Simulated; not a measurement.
# F2GeH4Si: a few steps of dynamics

Aim: follow F2GeH4Si for 30 steps with a Nosé-Hoover thermostat (1500 K) and see how far bonds stretch and how energy moves between motion and potential.

Computed with an electronic-structure code, Gaussian basis. Level: revPBE/def2-SVP with D3(BJ) dispersion.

### 1 The relaxed structure

The geometry comes from an earlier relaxation with PBE0-D4 in a triple-zeta def2 set; it is a stationary point, not always the lowest conformer.

SMILES `[F][GeH]([F])[SiH3]`, 8 atoms, charge 0, spin multiplicity 1.

Atoms are counted from 1 here; the program's logs count them from 0.

Bond lengths: F1–Ge2 1.735 Å, Ge2–F3 1.735 Å, Ge2–Si4 2.387 Å, Ge2–H5 1.537 Å, Si4–H6 1.484 Å, Si4–H7 1.484 Å, Si4–H8 1.482 Å. Angles: F1–Ge2–F3 104.0°, F1–Ge2–Si4 108.3°, F1–Ge2–H5 106.1°, F3–Ge2–Si4 108.3°, F3–Ge2–H5 106.1°, Si4–Ge2–H5 122.5°, Ge2–Si4–H6 108.3°, Ge2–Si4–H7 108.3°, Ge2–Si4–H8 108.1°, H6–Si4–H7 110.1°, H6–Si4–H8 110.9°, H7–Si4–H8 110.9°.

### 2 Dynamics

Contents of in.yaml:

```yaml
crystal:
  periodic: [false, false, false]
  atoms:
    - {symbol: F, position_ang: [1.562522, -0.930982, 1.455002]}
    - {symbol: Ge, position_ang: [1.140910, -0.039084, 0.027475]}
    - {symbol: F, position_ang: [1.666566, 1.578360, 0.371916]}
    - {symbol: Si, position_ang: [-1.237339, -0.027240, -0.173515]}
    - {symbol: H, position_ang: [2.060870, -0.558789, -1.088354]}
    - {symbol: H, position_ang: [-1.695832, -1.423768, -0.376118]}
    - {symbol: H, position_ang: [-1.602805, 0.805532, -1.345909]}
    - {symbol: H, position_ang: [-1.802792, 0.538970, 1.073703]}
basis:
  gaussian: {orbitals: def2-SVP}
hamiltonian: {xc: {name: revPBE}, dispersion: d3bj}
md: {timestep: 1 fs, n_steps: 30, ensemble: nvt_nose_hoover, temperature: 1500, initial_velocities: maxwell_boltzmann, seed: 973}
```

The run is started by

```
> dft run in.yaml --threads 4 --pin off --events-out ev --progress --plain --max-ram 10444MiB
```

Log (excerpt; [...] marks lines left out):

```text
Functional definition: revPBE
  name "revPBE"
  cite "Zhang & Yang, Phys. Rev. Lett. 80, 890 (1998) doi:10.1103/PhysRevLett.80.890"
  cite "Perdew, Burke & Ernzerhof, Phys. Rev. Lett. 77, 3865 (1996) doi:10.1103/PhysRevLett.77.3865"
[...]
1075 factors; their error is unknown
[...]
mean field -69874.68182262 eV, -2567.8471942210 hartree, gradient 2.0e-5 eV, S^2 0.000000; 0 other end points of the search recorded, 0 dependent functions left out
[...]
reference -69874.68186528 eV, -2567.8471957887 hartree; 34, 34 occupied and 64, 64 virtual orbitals, 1075 factors
md step     0: t =     0.00 fs  T =  1500.0 K  F+E_penalty+E_count = -69875.01753918 eV  E_kin = 1.163340 eV  conserved = -69873.85419919 eV  (26 SCF iters)
[...]
md step     7: t =     7.00 fs  T =  1081.1 K  F+E_penalty+E_count = -69874.68493564 eV  E_kin = 0.838431 eV  conserved = -69873.84724464 eV  (29 SCF iters, 3 dispersion substeps)
[...]
md step    14: t =    14.00 fs  T =   796.6 K  F+E_penalty+E_count = -69874.46146461 eV  E_kin = 0.617821 eV  conserved = -69873.84673376 eV  (29 SCF iters, 3 dispersion substeps)
[...]
md step    21: t =    21.00 fs  T =   839.8 K  F+E_penalty+E_count = -69874.49352274 eV  E_kin = 0.651307 eV  conserved = -69873.85063521 eV  (29 SCF iters, 3 dispersion substeps)
[...]
md step    28: t =    28.00 fs  T =   588.6 K  F+E_penalty+E_count = -69874.27903839 eV  E_kin = 0.456493 eV  conserved = -69873.83887321 eV  (30 SCF iters, 3 dispersion substeps)
[...]
md step    29: t =    29.00 fs  T =   766.2 K  F+E_penalty+E_count = -69874.41894335 eV  E_kin = 0.594203 eV  conserved = -69873.84244333 eV  (29 SCF iters, 3 dispersion substeps)
[...]
md step    30: t =    30.00 fs  T =   975.9 K  F+E_penalty+E_count = -69874.58507865 eV  E_kin = 0.756895 eV  conserved = -69873.84772448 eV  (27 SCF iters, 3 dispersion substeps)
Total energy: -69874.58512169 eV, -2567.8436405272 hartree
Atom 0 at     1.541171    -1.050959     1.484733 Å, force     0.071986     0.540327    -0.323332 eV/Å
Atom 1 at     1.233563    -0.081253     0.012612 Å, force    -1.496494     0.342485     0.800409 eV/Å
Atom 2 at     1.387509     1.690837     0.334999 Å, force     0.504676    -0.837789    -0.076191 eV/Å
Atom 3 at    -1.264900     0.076473    -0.132907 Å, force    -0.229566    -0.233681     0.911724 eV/Å
Atom 4 at     2.287704    -0.651836    -0.969845 Å, force     0.044496     0.269944    -0.156470 eV/Å
Atom 5 at    -1.971068    -1.271767    -0.188397 Å, force     0.292942     0.070750     0.530120 eV/Å
Atom 6 at    -1.694086     0.514933    -1.451329 Å, force     0.046761     0.740098    -0.929405 eV/Å
Atom 7 at    -1.909182     1.060744     0.947888 Å, force     0.765199    -0.892133    -0.756855 eV/Å
Dipole moment:    -0.087271    -0.148277    -0.397617 e Å
```

Wall time 26 s (4 threads of Arm Neoverse V1, shared host).

### 3 The trajectory

One row in 2; energies are counted from the first frame:

| time (fs) | T (K) | potential (meV) | conserved (meV) | Si4–H8 (Å) |
| --- | --- | --- | --- | --- |
| 0.0 | 1500 | 0.0 | 0.00 | 1.482 |
| 2.0 | 1195 | 249.0 | 12.28 | 1.367 |
| 4.0 | 1049 | 362.8 | 12.86 | 1.372 |
| 6.0 | 1150 | 276.3 | 4.67 | 1.491 |
| 8.0 | 947 | 439.5 | 9.32 | 1.622 |
| 10.0 | 646 | 676.1 | 12.46 | 1.694 |
| 12.0 | 544 | 759.2 | 15.69 | 1.683 |
| 14.0 | 797 | 556.1 | 7.46 | 1.591 |
| 16.0 | 875 | 491.3 | 1.85 | 1.452 |
| 18.0 | 548 | 761.4 | 17.28 | 1.351 |
| 20.0 | 678 | 654.5 | 9.25 | 1.384 |
| 22.0 | 903 | 477.0 | 4.24 | 1.518 |
| 24.0 | 751 | 602.6 | 9.63 | 1.648 |
| 26.0 | 537 | 775.0 | 13.49 | 1.712 |
| 28.0 | 589 | 738.5 | 15.33 | 1.694 |
| 30.0 | 976 | 432.5 | 6.47 | 1.598 |

Positions (Å) and forces (eV/Å) at 30.0 fs:

```xyz
8

F     1.541   -1.051    1.485    0.072    0.540   -0.323
Ge    1.234   -0.081    0.013   -1.496    0.342    0.800
F     1.388    1.691    0.335    0.505   -0.838   -0.076
Si   -1.265    0.076   -0.133   -0.230   -0.234    0.912
H     2.288   -0.652   -0.970    0.044    0.270   -0.156
H    -1.971   -1.272   -0.188    0.293    0.071    0.530
H    -1.694    0.515   -1.451    0.047    0.740   -0.929
H    -1.909    1.061    0.948    0.765   -0.892   -0.757
```

### 4 Outcome

| quantity | value |
| --- | --- |
| length | 30 steps of 1.0 fs |
| temperature, first and last frame | 1500, 976 K |
| temperature, second half | mean 726 K, from 510 to 976 K |
| swing of the potential | 798 meV |
| largest change of the conserved energy | 17.79 meV |
| range of Si4–H8 | 1.349 to 1.714 Å |

What this shows: From 1500 K at the start the temperature swings between 510 and 1500 K: with 8 atoms it has no steady value yet; energy flows between kinetic and potential parts, and any thermostat adds or takes heat. The conserved energy moves by 17.79 meV, 2.2 % of the potential's swing, so the step is short enough for this stretch. Si4–H8 swings most, by 0.36 Å; no bond breaks. A run of 30 fs gives no averages.
